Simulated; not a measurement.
**BeBH₃ (singlet): trial inputs and their diagnosis at distance B1–Be2 = 1.670 Å**

2 inputs are run for BeBH₃ (singlet) as typed; the log has to tell whether the result can be used and what must change.

Computed with an electronic-structure code, Gaussian basis. Level: the settings change from run to run.

18 further runs of the same task are left out: 4 for a mislabelled method, 10 that didn't finish, 4 set aside as unsound or not needed.

### 1 The system

The geometry derives from a PBE0/def2-TZVP stationary point (not a proven minimum). One bond is set to the value named and the two fragments are kept rigid.

5 atoms, charge 0, spin multiplicity 1.

Atoms are counted from 1 here; the program's logs count them from 0.

Bond lengths: B1–Be2 1.670 Å, B1–H3 1.202 Å, B1–H4 1.202 Å, Be2–H5 1.341 Å. Angles: Be2–B1–H3 123.4°, Be2–B1–H4 123.4°, H3–B1–H4 113.2°, B1–Be2–H5 180.0°.

### 2 Attempt 1

in.yaml

```yaml
crystal:
  periodic: [false, false, false]
  atoms:
    - {symbol: B, position_ang: [0.000000, 0.000000, 0.733193]}
    - {symbol: Be, position_ang: [0.000000, 0.000000, -0.936807]}
    - {symbol: H, position_ang: [0.000000, 1.003181, 1.395049]}
    - {symbol: H, position_ang: [0.000000, -1.003180, 1.395049]}
    - {symbol: H, position_ang: [0.000000, 0.000000, -2.278036]}
basis:
  gaussian: {orbitals: STO-3G}
correlation: {method: sc_nevpt2, electrons: all, active_space: {window: {electrons: 2, orbitals: 2}}}
scf: {lower_state_search: off}
magnetization: {spin_polarized: true, initial_magnetization: 0}
```

On the command line:

```sh
$ dft run in.yaml --threads 1 --pin off --events-out ev --progress --plain --max-ram 2393MiB
```

The log of the run:

```text
Error: invalid value for `correlation.active_space`: it starts from restricted Hartree–Fock orbitals; set hamiltonian.xc: hf without magnetization.spin_polarized
```

Run time: 0.03 s. Hardware: 1 thread of Arm Neoverse V1, shared host.

**Diagnosis.** The run was refused. An active space is asked on unrestricted orbitals. Cure: drop spin_polarized: true.

### 3 Attempt 2

in.yaml

```yaml
crystal:
  periodic: [false, false, false]
  atoms:
    - {symbol: B, position_ang: [0.300000, 0.050000, -0.936807]}
    - {symbol: Be, position_ang: [0.000000, 0.000000, -0.936807]}
    - {symbol: H, position_ang: [0.000000, 1.003181, 1.395049]}
    - {symbol: H, position_ang: [0.000000, -1.003180, 1.395049]}
    - {symbol: H, position_ang: [0.000000, 0.000000, -2.278036]}
basis:
  gaussian: {orbitals: cc-pVDZ}
magnetization: {spin_polarized: true, initial_magnetization: 0}
hamiltonian: {pseudopotentials: {relativity: scalar}}
correlation: {method: bccd_t, electrons: all}
output: {forces: true}
```

Launched as before.

The log of the run (excerpt; [...] marks lines left out):

```text
Functional definition: HF
  name "HF"
  cite "Fock, Z. Phys. 61, 126 (1930) doi:10.1007/BF01340294"
  parent pbe
[...]
391 factors; integrals over basis functions are off by at most 1.6e-3 eV
[...]
mean field -822.98217853 eV, -30.2440372237 hartree, gradient 1.8e-6 eV, S^2 0.930390; 3 other end points of the search recorded, 0 dependent functions left out
reference -822.98217853 eV, -30.2440372237 hartree; 6, 6 occupied and 37, 37 virtual orbitals, 391 factors
second order -2.86973045 eV of doubles, -0.00000000 eV of singles
cycle   1  -3.25725347 eV  change   -3.9e-1 eV  update   4.7e-2
[...]
cycle  25  -3.64016129 eV  change   -5.5e-6 eV  update   4.0e-7
perturbative correction -0.08876963 eV, -0.0032622238 hartree
WARN: these amplitudes may be one of several solutions (largest doubles amplitude 0.51, level shift 0.00 eV)
[...]
Total energy: -826.71110945 eV, -30.3810729074 hartree
Relativity: scalar
Atom 0 at     0.300000     0.050000    -0.936807 Å, force  2080.537867   346.724224    -9.389615 eV/Å
Atom 1 at     0.000000     0.000000    -0.936807 Å, force -2082.289961  -347.024975     4.046961 eV/Å
Atom 2 at     0.000000     1.003181     1.395049 Å, force    -0.068358    -1.129295     0.295702 eV/Å
Atom 3 at     0.000000    -1.003180     1.395049 Å, force    -0.058762     1.114935     0.282383 eV/Å
Atom 4 at     0.000000     0.000000    -2.278036 Å, force     1.879215     0.315110     4.764569 eV/Å
Dipole moment:    -0.159608    -0.025876    -0.651256 e Å
```

Wall time 9.5 s (1 thread of Arm Neoverse V1, shared host).

Diagnosis: The run converged, which proves nothing about the input. One atom lies on top of another. The shortest distance is 0.30 Å, against 1.20 Å in the geometry of step 1. Its energy belongs to another geometry. Cure: restore its position.

### 4 Summary

| attempt | level | ended | cause | time |
| --- | --- | --- | --- | --- |
| 1 | NEVPT2(2,2)/STO-3G | refused | an active space is asked on unrestricted orbitals | 0.03 s |
| 2 | BCCD(T) on UHF/cc-pVDZ | converged | one atom lies on top of another | 9.5 s |

1 refused, 1 converged. The input that converges on a wrong geometry or spin is the dangerous one: no error points at it, so geometry and ⟨S²⟩ have to be checked.
